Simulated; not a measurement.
# Pt: a line through a two-coordinate scan

Aim: follow the energy of Pt (Im-3m, No. 229; 1 atom in the cell) along one coordinate, length along [111] over the lengths across it, with the other held at volume per atom = 14.32 Å³.

Computed with an electronic-structure code (DFT LDA, scalar-relativistic, plane waves, PAW, unless a step's input says otherwise).

24 further runs of the same task are left out: 24 set aside as unsound or not needed.

### 1 Starting point

The structure is cubic, space group Im-3m (No. 229). Conventional cell: a = 3.101 Å, b = 3.101 Å, c = 3.101 Å, α = 90.00°, β = 90.00°, γ = 90.00°. Pt (site symmetry m-3m) has 8 Pt at 2.69 Å as nearest neighbours.

Structure file:

```
Pt
1.0
    -1.55058    1.55058    1.55058
     1.55058   -1.55058    1.55058
     1.55058    1.55058   -1.55058
Pt
1
Cartesian
  0.0000 0.0000 0.0000
```

It goes back to an entry of the Materials Project, which need not be the stable form.

This cell was relaxed beforehand with the same method: volume 14.91 Å³/atom, gap on the mesh none (metal).

### 2 What is varied

The energy is mapped over volume and the cell's shape.

The axes are (1) volume per atom: 7 values from 13.12 to 16.70 Å³; (2) length along [111] over the lengths across it, relative to the cubic cell: 9 values from 0.452 to 2.211.

Nothing else is relaxed (symmetry fixes all fractional coordinates). Energies count from the relaxed crystal. Points are written as (first, second).

### 3 The run at (14.32 Å³, 0.551)

Input file input.yaml:

```yaml
crystal:
  lattice:
    - [-2.144113162, 1.5864012564, 1.5864012564]
    - [1.5864012564, -2.144113162, 1.5864012564]
    - [1.5864012564, 1.5864012564, -2.144113162]
  atoms:
    - { symbol: Pt, position: [0.0, 0.0, 0.0] }
basis:
  ecutwfc: 420
kpoints:
  mp_grid: { grid: [22, 22, 22] }
hamiltonian:
  xc: lda
  pseudopotentials: { kind: paw, paw: { folder: soft_1 } }
scf:
  occupations: { method: gaussian, width: 0.15 }
output:
  forces: true
  stress: true
  eigenvalues: true
```

The run is started by

```bash
> dft run input.yaml --threads 1 --pin off --max-ram 2048MiB --backend cpu --events-out ev --progress --plain --runs-dir out
```

What it wrote, shortened:

```text
Warning: <dir> the record states the generating functional pbe (its physics header spells it `PBE`), which answers neither for hamiltonian.xc's functional nor for the lda family's — results may be inconsistent (PPs are generated against a specific XC)
Warning: RAYON_NUM_THREADS=1 ignored (pool sized by the plan → 1); use --threads N
[...]
Pseudopotentials: kind: paw
Pseudopotential: Pt, paw, valence charge 18, recommended cutoff 420 eV (normal), <dir>
Functional definition: SPW92
[...]
Crystal: 1 atoms, lattice volume = 14.316 Å³
Basis set: ecut = 420 eV, 283 PW (Γ)
Bands: 13, of which v1, the nominal top of the filled ones, is band 9 counted from 1 (8 counted from 0)
Symmetry: 12 space group operations
Space group: R-3m (ITA 166), of the structure as read, at distance tolerance 2.4e-5 Å
k-points: 1024 of 10648
[...]
SCF iter   1: F=—  HF=-12235.700662 eV  |F-HF|=—  |Δ(HF+E_count)|=         —  Δρ=7.41e-2  dr2=5.04e-1  ethr=3.10e-3  ⟨swp⟩=5.4  Hψ=80209  notcnv=0
[...]
SCF iter   6: F=-12235.593784 eV  HF=-12235.593784 eV  |F-HF|=2.56e-9  |Δ(HF+E_count)|=   3.42e-7  Δρ=1.93e-5  dr2=2.41e-8  ethr=5.56e-10  ⟨swp⟩=4.5  Hψ=68563  notcnv=0
[...]
SCF converged after 6 iterations
Free energy (F): -12235.593784 eV
[...]
E sigma→0 (E₀):  -12235.591118 eV
Entropy (-TS):   -0.005332 eV (-5.332 meV/atom)
Fermi energy:    25.863515 eV
[...]
--- Forces (eV/Å), atoms counted from 1 ---
  atom   1  Pt     0.00000000    -0.00000000    -0.00000000
[...]
--- Stress (GPa, compression-positive) ---
      330.206509     304.661037     304.661037
      304.661037     330.206509     304.661037
      304.661037     304.661037     330.206509
  P = ⅓ Tr σ = 330.2065 GPa (3302.065 kbar)
--- Band table (eV; the first three rows and the last of 1024) ---
  k-point 0: bands = ["-76.8128", "-29.9349", "-29.9349", "-25.8481", "10.1436", "14.4717", "18.5785", "18.5785", "29.4033", "29.4033", "35.7796", "39.5269", "39.5269"]
[...]
```

It took 25 s on 1 thread of Arm Neoverse N1, shared host; peak memory 0.44 GiB.

On the map this point reads 10569 meV/atom.

### 4 The run at (14.32 Å³, 0.672)

input.yaml, as its differences from that of step 3:

```diff
@@ -2,5 +2,5 @@
   lattice:
-    - [-2.144113162, 1.5864012564, 1.5864012564]
-    - [1.5864012564, -2.144113162, 1.5864012564]
-    - [1.5864012564, 1.5864012564, -2.144113162]
+    - [-1.9365109007, 1.5553194237, 1.5553194237]
+    - [1.5553194237, -1.9365109007, 1.5553194237]
+    - [1.5553194237, 1.5553194237, -1.9365109007]
   atoms:
```

The run is started by

```bash
> dft run input.yaml --threads 1 --pin off --max-ram 2048MiB --backend cpu --events-out ev --progress --plain --runs-dir out
```

What it wrote, shortened:

```text
[...]
SCF converged after 6 iterations
Free energy (F): -12242.784006 eV
[...]
E sigma→0 (E₀):  -12242.779945 eV
Entropy (-TS):   -0.008121 eV (-8.121 meV/atom)
Fermi energy:    25.381661 eV
[...]
--- Forces (eV/Å), atoms counted from 1 ---
  atom   1  Pt    -0.00000000     0.00000000     0.00000000
[...]
--- Stress (GPa, compression-positive) ---
      126.570497     124.164080     124.164080
      124.164080     126.570497     124.164080
      124.164080     124.164080     126.570497
  P = ⅓ Tr σ = 126.5705 GPa (1265.705 kbar)
--- Band table (eV; the first three rows and the last of 1024) ---
  k-point 0: bands = ["-74.7525", "-28.4025", "-28.4025", "-27.2433", "13.4336", "15.0935", "20.1426", "20.1426", "26.2694", "26.2694", "37.3961", "41.0746", "41.0746"]
[...]
```

Wall time 22 s (1 thread of Arm Neoverse N1, shared host); peak memory 0.44 GiB.

Energy on the map's scale: 3379 meV/atom.

### 5 Point (14.32 Å³, 0.820)

input.yaml, as its differences from that of step 4:

```diff
@@ -2,5 +2,5 @@
   lattice:
-    - [-1.9365109007, 1.5553194237, 1.5553194237]
-    - [1.5553194237, -1.9365109007, 1.5553194237]
-    - [1.5553194237, 1.5553194237, -1.9365109007]
+    - [-1.7321699635, 1.5361780289, 1.5361780289]
+    - [1.5361780289, -1.7321699635, 1.5361780289]
+    - [1.5361780289, 1.5361780289, -1.7321699635]
   atoms:
```

The run is started by

```bash
> dft run input.yaml --threads 1 --pin off --max-ram 2048MiB --backend cpu --events-out ev --progress --plain --runs-dir out
```

What it wrote, shortened:

```text
Warning: <dir> the record states the generating functional pbe (its physics header spells it `PBE`), which answers neither for hamiltonian.xc's functional nor for the lda family's — results may be inconsistent (PPs are generated against a specific XC)
Warning: RAYON_NUM_THREADS=1 ignored (pool sized by the plan → 1); use --threads N
[...]
[... 3 set-up lines as earlier in the session ...]
[...]
Crystal: 1 atoms, lattice volume = 14.316 Å³
Basis set: ecut = 420 eV, 273 PW (Γ)
Bands: 13, of which v1, the nominal top of the filled ones, is band 9 counted from 1 (8 counted from 0)
[... 2 set-up lines as earlier in the session ...]
k-points: 1024 of 10648
[...]
SCF iter   1: F=—  HF=-12245.756802 eV  |F-HF|=—  |Δ(HF+E_count)|=         —  Δρ=8.33e-2  dr2=8.58e-1  ethr=3.10e-3  ⟨swp⟩=5.0  Hψ=68608  notcnv=0
[...]
SCF iter   6: F=-12245.452129 eV  HF=-12245.452129 eV  |F-HF|=2.79e-9  |Δ(HF+E_count)|=   2.37e-8  Δρ=1.06e-5  dr2=4.19e-9  ethr=5.56e-10  ⟨swp⟩=5.3  Hψ=60634  notcnv=0
[...]
SCF converged after 6 iterations
Free energy (F): -12245.452129 eV
[...]
E sigma→0 (E₀):  -12245.445252 eV
Entropy (-TS):   -0.013755 eV (-13.755 meV/atom)
Fermi energy:    24.578621 eV
[...]
--- Forces (eV/Å), atoms counted from 1 ---
  atom   1  Pt    -0.00000000     0.00000000     0.00000000
[...]
--- Stress (GPa, compression-positive) ---
       37.944885      41.914481      41.914481
       41.914481      37.944885      41.914481
       41.914481      41.914481      37.944885
  P = ⅓ Tr σ = 37.9449 GPa (379.449 kbar)
--- Band table (eV; the first three rows and the last of 1024) ---
  k-point 0: bands = ["-74.1740", "-27.9520", "-27.9520", "-27.7287", "13.8036", "17.9127", "20.8117", "20.8117", "24.1531", "24.1531", "39.2601", "42.0916", "42.0916"]
[...]
```

Run time: 19 s. Hardware: 1 thread of Arm Neoverse N1, shared host; peak memory 0.44 GiB.

On the map this point reads 711 meV/atom.

### 6 Grid point (14.32 Å³, 1.000)

Input file input.yaml:

```yaml
crystal:
  lattice:
    - [-1.5296329591, 1.5296329591, 1.5296329591]
    - [1.5296329591, -1.5296329591, 1.5296329591]
    - [1.5296329591, 1.5296329591, -1.5296329591]
  atoms:
    - { symbol: Pt, position: [0.0, 0.0, 0.0] }
basis:
  ecutwfc: 420
kpoints:
  mp_grid: { grid: [22, 22, 22] }
hamiltonian:
  xc: lda
  pseudopotentials: { kind: paw, paw: { folder: soft_1 } }
scf:
  occupations: { method: gaussian, width: 0.15 }
output:
  forces: true
  stress: true
  eigenvalues: true
  write_density: true
  write_potential: true
  elf: true
  volumetric_format: npy
```

The run is started by

```bash
> dft run input.yaml --threads 1 --pin off --max-ram 2048MiB --backend cpu --events-out ev --progress --plain --runs-dir out
```

What it wrote, shortened:

```text
Warning: <dir> the record states the generating functional pbe (its physics header spells it `PBE`), which answers neither for hamiltonian.xc's functional nor for the lda family's — results may be inconsistent (PPs are generated against a specific XC)
Warning: RAYON_NUM_THREADS=1 ignored (pool sized by the plan → 1); use --threads N
[...]
[... 3 set-up lines as earlier in the session ...]
[...]
Crystal: 1 atoms, lattice volume = 14.316 Å³
Basis set: ecut = 420 eV, 321 PW (Γ)
Bands: 13, of which v1, the nominal top of the filled ones, is band 9 counted from 1 (8 counted from 0)
Symmetry: 48 space group operations
Space group: Im-3m (ITA 229), of the structure as read, at distance tolerance 2.4e-5 Å
k-points: 328 of 10648
[...]
SCF iter   1: F=—  HF=-12246.517405 eV  |F-HF|=—  |Δ(HF+E_count)|=         —  Δρ=9.43e-2  dr2=1.04e0  ethr=3.10e-3  ⟨swp⟩=5.0  Hψ=21343  notcnv=0
[...]
SCF iter   6: F=-12246.138500 eV  HF=-12246.138500 eV  |F-HF|=6.55e-10  |Δ(HF+E_count)|=   4.04e-8  Δρ=5.98e-6  dr2=1.87e-9  ethr=5.56e-10  ⟨swp⟩=9.0  Hψ=27741  notcnv=0
[...]
SCF converged after 6 iterations
Free energy (F): -12246.138500 eV
[...]
E sigma→0 (E₀):  -12246.132810 eV
Entropy (-TS):   -0.011380 eV (-11.380 meV/atom)
Fermi energy:    24.402707 eV
[...]
--- Forces (eV/Å), atoms counted from 1 ---
  atom   1  Pt     0.00000000    -0.00000000    -0.00000000
[...]
--- Stress (GPa, compression-positive) ---
       13.663946       0.000000       0.000000
       -0.000000      13.663946      -0.000000
       -0.000000      -0.000000      13.663946
  P = ⅓ Tr σ = 13.6639 GPa (136.639 kbar)
--- Band table (eV; the first three rows and the last of 328) ---
  k-point 0: bands = ["-74.1480", "-27.9213", "-27.9213", "-27.9213", "13.8094", "20.3565", "20.3565", "20.3565", "23.2816", "23.2816", "41.4637", "41.4637", "41.4637"]
[...]
```

Run time: 7.7 s. Hardware: 1 thread of Arm Neoverse N1, shared host; peak memory 0.32 GiB.

Axes a, b and c in the maps are those of this run's conventional cell (a, b, c = 3.059, 3.059, 3.059 Å).

Density in a lattice plane of the grid's cell (edges 3.06 and 3.06 Å, at 0.000 of the third edge), which holds Pt.

Ten even steps from ' ' (0.23 e/Å³) to '@' (11.82 e/Å³):
```
@@@@%%##++--....                  ....--++##%%@@
%%####++==::..                      ..::==++####
****++==--..                          ..--==++**
====--::....                          ....::--==
::......                                  ......
                                                
                                                
                                                
                                                
                                                
                                                
                                                
                                                
                                                
::......                                  ......
====--::....                          ....::--==
****++==--..                          ..--==++**
%%####++==::..                      ..::==++####
@@@@%%##++--....                  ....--++##%%@@
@@@@%%##++==::..                  ..::==++##%%@@
```
Columns run along the first of these edges and rows up along the second, over one cell in 24 and 20 even steps from the bottom left corner. Atoms in the plane (fractional): Pt at (0.00, 0.00).

ELF in the same plane.

Ten even steps from ' ' (0.19) to '@' (0.62):
```
@@@@@@@@@@%%%%**--::..      ..::--**%%%%@@@@@@@@
@@@@%%%%%%##**==--..          ..--==**##%%%%%%@@
@@@@%%%%##**==--::..          ..::--==**##%%%%@@
@@@@%%##**==--::....          ....::--==**##%%@@
%%%%##++==::......              ......::==++##%%
**++==--::......                  ......::--==++
----::::....                          ....::::--
........                                  ......
                                                
                                                
                                                
........                                  ......
----::::....                          ....::::--
**++==--::......                  ......::--==++
%%%%##++==::......              ......::==++##%%
@@@@%%##**==--::....          ....::--==**##%%@@
@@@@%%%%##**==--::..          ..::--==**##%%%%@@
@@@@%%%%%%##**==--..          ..--==**##%%%%%%@@
@@@@@@@@@@%%%%**--::..      ..::--**%%%%@@@@@@@@
@@@@@@@@@@@@%%**==::..      ..::==**%%@@@@@@@@@@
```
Columns run along the first of these edges and rows up along the second, over one cell in 24 and 20 even steps from the bottom left corner. Atoms in the plane (fractional): Pt at (0.00, 0.00).

Both are smooth fields of the valence electrons: close to the nuclei they are not physical.

Energy on the map's scale: 25 meV/atom.

### 7 A run with other settings

Input file input.yaml:

```yaml
crystal:
  lattice:
    - [-1.22370637, 1.22370637, 1.22370637]
    - [1.22370637, -1.22370637, 1.22370637]
    - [1.22370637, 1.22370637, -1.22370637]
  atoms:
    - { symbol: Pt, position: [0.0, 0.0, 0.0] }
basis:
  ecutwfc: 420
kpoints:
  mp_grid: { grid: [22, 22, 22] }
hamiltonian:
  xc: lda
  pseudopotentials: { kind: paw, paw: { folder: soft_1 } }
scf:
  occupations: { method: gaussian, width: 0.15 }
  max_iter: 100
output:
  forces: true
  eigenvalues: true
  stress: true
```

The run is started by

```bash
> dft run input.yaml --threads 1 --pin off --max-ram 2048MiB --backend cpu --events-out ev --progress --plain --runs-dir out
```

What it wrote, shortened:

```text
Warning: <dir> the record states the generating functional pbe (its physics header spells it `PBE`), which answers neither for hamiltonian.xc's functional nor for the lda family's — results may be inconsistent (PPs are generated against a specific XC)
Warning: RAYON_NUM_THREADS=1 ignored (pool sized by the plan → 1); use --threads N
[...]
[... 3 set-up lines as earlier in the session ...]
[...]
Crystal: 1 atoms, lattice volume = 7.330 Å³
Basis set: ecut = 420 eV, 141 PW (Γ)
Bands: 13, of which v1, the nominal top of the filled ones, is band 9 counted from 1 (8 counted from 0)
[... 1 set-up line as earlier in the session ...]
Space group: Im-3m (ITA 229), of the structure as read, at distance tolerance 1.9e-5 Å
k-points: 328 of 10648
[...]
SCF iter   1: F=—  HF=-12231.384283 eV  |F-HF|=—  |Δ(HF+E_count)|=         —  Δρ=7.90e-2  dr2=9.70e-2  ethr=3.10e-3  ⟨swp⟩=5.0  Hψ=21696  notcnv=0
[...]
SCF iter   5: F=-12231.534677 eV  HF=-12231.534677 eV  |F-HF|=6.96e-9  |Δ(HF+E_count)|=   4.08e-6  Δρ=3.56e-5  dr2=3.13e-8  ethr=5.56e-10  ⟨swp⟩=5.6  Hψ=23823  notcnv=0
[...]
SCF converged after 5 iterations
Free energy (F): -12231.534677 eV
[...]
E sigma→0 (E₀):  -12231.532383 eV
Entropy (-TS):   -0.004588 eV (-4.588 meV/atom)
Fermi energy:    54.695251 eV
[...]
--- Forces (eV/Å), atoms counted from 1 ---
  atom   1  Pt    -0.00000000     0.00000000    -0.00000000
[...]
--- Stress (GPa, compression-positive) ---
     1215.696657       0.000000       0.000000
       -0.000000    1215.696657       0.000000
        0.000000       0.000000    1215.696657
  P = ⅓ Tr σ = 1215.6967 GPa (12156.967 kbar)
--- Band table (eV; the first three rows and the last of 328) ---
  k-point 0: bands = ["-48.2571", "-0.0604", "-0.0604", "-0.0604", "35.4633", "43.7341", "43.7341", "43.7341", "50.5674", "50.5674", "68.0238", "68.0238", "68.0238"]
[...]
```

Run time: 3.6 s. Hardware: 1 thread of Arm Neoverse N1, shared host; peak memory 0.28 GiB.

### 8 A look at that input

The run converged and reported no error, with warnings (pseudo functional mismatch). It gives a pressure of 1216 GPa, far from the sound run.

The structure was scaled down until the atoms press into each other. The shortest distance in the input is 2.12 Å.

Remedy: restore the intended size.

```
    run     ending   energy change  pressure (GPa)  gap (eV)  force (eV/Å)  cycles   time
 step 6  converged               0            13.7      0.00          0.00       6  7.7 s
altered  converged  +14.60 eV/atom          1215.7      0.00          0.00       5  3.6 s
```

Changing the structure moves the energy by +14.60 eV/atom, and the pressure goes from 13.7 to 1215.7 GPa.

### 9 Grid point (14.32 Å³, 1.219)

Input file input.yaml:

```yaml
crystal:
  lattice:
    - [-1.3270555408, 1.5364750802, 1.5364750802]
    - [1.5364750802, -1.3270555408, 1.5364750802]
    - [1.5364750802, 1.5364750802, -1.3270555408]
  atoms:
    - { symbol: Pt, position: [0.0, 0.0, 0.0] }
basis:
  ecutwfc: 420
kpoints:
  mp_grid: { grid: [22, 22, 22] }
hamiltonian:
  xc: lda
  pseudopotentials: { kind: paw, paw: { folder: soft_1 } }
scf:
  occupations: { method: gaussian, width: 0.15 }
output:
  forces: true
  stress: true
  eigenvalues: true
```

The run is started by

```bash
> dft run input.yaml --threads 1 --pin off --max-ram 2048MiB --backend cpu --events-out ev --progress --plain --runs-dir out
```

What it wrote, shortened:

```text
Warning: <dir> the record states the generating functional pbe (its physics header spells it `PBE`), which answers neither for hamiltonian.xc's functional nor for the lda family's — results may be inconsistent (PPs are generated against a specific XC)
Warning: RAYON_NUM_THREADS=1 ignored (pool sized by the plan → 1); use --threads N
[...]
[... 3 set-up lines as earlier in the session ...]
[...]
Crystal: 1 atoms, lattice volume = 14.316 Å³
Basis set: ecut = 420 eV, 279 PW (Γ)
Bands: 13, of which v1, the nominal top of the filled ones, is band 9 counted from 1 (8 counted from 0)
[... 2 set-up lines as earlier in the session ...]
k-points: 1024 of 10648
[...]
SCF iter   1: F=—  HF=-12246.153115 eV  |F-HF|=—  |Δ(HF+E_count)|=         —  Δρ=8.82e-2  dr2=8.95e-1  ethr=3.10e-3  ⟨swp⟩=5.0  Hψ=66653  notcnv=0
[...]
SCF iter   6: F=-12245.828465 eV  HF=-12245.828465 eV  |F-HF|=3.58e-9  |Δ(HF+E_count)|=   6.33e-8  Δρ=1.05e-5  dr2=4.62e-9  ethr=5.56e-10  ⟨swp⟩=5.5  Hψ=61324  notcnv=0
[...]
SCF converged after 6 iterations
Free energy (F): -12245.828465 eV
[...]
E sigma→0 (E₀):  -12245.822041 eV
Entropy (-TS):   -0.012847 eV (-12.847 meV/atom)
Fermi energy:    24.302101 eV
[...]
--- Forces (eV/Å), atoms counted from 1 ---
  atom   1  Pt    -0.00000000    -0.00000000    -0.00000000
[...]
--- Stress (GPa, compression-positive) ---
       27.396597     -12.209799     -12.209799
      -12.209799      27.396597     -12.209799
      -12.209799     -12.209799      27.396597
  P = ⅓ Tr σ = 27.3966 GPa (273.966 kbar)
--- Band table (eV; the first three rows and the last of 1024) ---
  k-point 0: bands = ["-74.1203", "-27.8989", "-27.8512", "-27.8512", "13.8234", "18.9930", "18.9930", "22.3775", "23.8192", "23.8192", "40.3410", "40.3410", "44.0884"]
[...]
```

It took 17 s on 1 thread of Arm Neoverse N1, shared host; peak memory 0.44 GiB.

That is 335 meV/atom from the zero.

(Continued in part 2 of 2.)
